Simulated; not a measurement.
Debugging a charge-density difference against the sublattices of TlGeCl₃, space group Cm (unnamed code's Python interface).

Script `tlgecl3.py`:
```python
import dft as az
import numpy as np

OCCUPATIONS = "Fermi-Dirac"
SIGMA = 0.15
FUNCTIONAL = "lda"
CUTOFF_EV = 460
MESH = (4, 4, 4)

vectors0 = np.array([
    [3.794992, -3.739883, 0.0],
    [3.794992, 3.739883, 0.0],
    [-0.100906, 0.0, 5.320973],
])
sites = [
    ("Tl", (0.989089, 0.989089, 0.990983)),
    ("Ge", (0.480501, 0.480501, 0.532541)),
    ("Cl", (0.020019, 0.496952, 0.52311)),
    ("Cl", (0.503134, 0.503134, 0.994387)),
    ("Cl", (0.496952, 0.020019, 0.52311)),
]


def on_lattice(cell):
    crystal = az.Crystal(lattice=az.Lattice.of(cell))
    for symbol, position in sites:
        crystal = crystal.atom(symbol, position)
    return crystal

def solve(crystal):
    return (
        crystal.calculation()
        .occupations(OCCUPATIONS, width=SIGMA)
        .functional(FUNCTIONAL)
        .basis(CUTOFF_EV, grid_basis="typed")
        .kpoints(*MESH)
        .density
        .run(threads=1)
    )


whole = solve(on_lattice(vectors0))
difference = whole.density().channels[0].density_e_per_ang3.copy()
binding = whole.report["free_energy_ev"]
for element in ["Tl", "Ge", "Cl"]:
    part = az.Crystal(lattice=az.Lattice.of(vectors0))
    for symbol, position in sites:
        if symbol == element:
            part = part.atom(symbol, position)
    alone = solve(part)
    difference -= alone.density().channels[0].density_e_per_ang3
    binding -= alone.report["free_energy_ev"]
    print(f"{element} sublattice: {alone.report['n_electrons']:g} electrons, {alone.report['n_iterations']} iterations")

voxel = abs(np.linalg.det(vectors0)) / difference.size
print(f"energy of the crystal less its unpolarised sublattices: {binding / len(sites):.4f} eV/atom")
print(f"net charge of the difference {difference.sum() * voxel:.5f} e, charge moved {0.5 * np.abs(difference).sum() * voxel:.3f} e")
print(f"extremes {difference.min():.4f} and {difference.max():.4f} e/A^3")
for (symbol, position) in sites:
    index = tuple(int(round(p * n)) % n for p, n in zip(position, difference.shape))
    print(f"  change of the pseudo-density at the grid point nearest {symbol}: {difference[index]:+.4f} e/A^3")
profile = difference.mean(axis=(0, 1))
print("planar mean along the third vector:", np.round(profile[:: max(len(profile) // 12, 1)], 4))
```

Output of `python tlgecl3.py`:
```text
Traceback (most recent call last):
  File "tlgecl3.py", line 42, in <module>
    whole = solve(on_lattice(vectors0))
  File "tlgecl3.py", line 38, in solve
    .run(threads=1)
     ^^^
AttributeError: 'KeyStep' object has no attribute 'run'
```

Find the fault and give the corrected script.

The fault: a method is named but not called. The correction:

```diff
--- before
+++ after
@@ -36,3 +36,3 @@
         .kpoints(*MESH)
-        .density
+        .density()
         .run(threads=1)
```

With that change:

`python tlgecl3.py` gives:
```text
Tl sublattice: 13 electrons, 7 iterations
Ge sublattice: 14 electrons, 7 iterations
Cl sublattice: 21 electrons, 11 iterations
energy of the crystal less its unpolarised sublattices: -2.8818 eV/atom
net charge of the difference 0.00000 e, charge moved 0.844 e
extremes -0.1212 and 0.0954 e/A^3
  change of the pseudo-density at the grid point nearest Tl: -0.0296 e/A^3
  change of the pseudo-density at the grid point nearest Ge: -0.0560 e/A^3
  change of the pseudo-density at the grid point nearest Cl: -0.0315 e/A^3
  change of the pseudo-density at the grid point nearest Cl: -0.0356 e/A^3
  change of the pseudo-density at the grid point nearest Cl: -0.0315 e/A^3
planar mean along the third vector: [ 0.001  -0.0003 -0.0032 -0.0045 -0.003   0.0019  0.0067  0.0058  0.0039
 -0.0022 -0.0029 -0.0015 -0.0014  0.0003]
```

Reading the output:
- Spin-orbit coupling, which matters for elements this heavy, is left out.
- The fields are valence quantities on the plane-wave grid; their values near the nuclei depend on the potentials.
- This cell is a computed structure, which may not be the phase found in nature.
- Charge moved counts every rearrangement, bonding and polarisation too, and is no transfer between atoms; the bare sublattices are artificial references. Values near the nuclei depend on the potentials.
- Wall time of the script: 20 s on 1 thread of Arm Neoverse V2, on a shared host, peak memory 0.45 GiB.
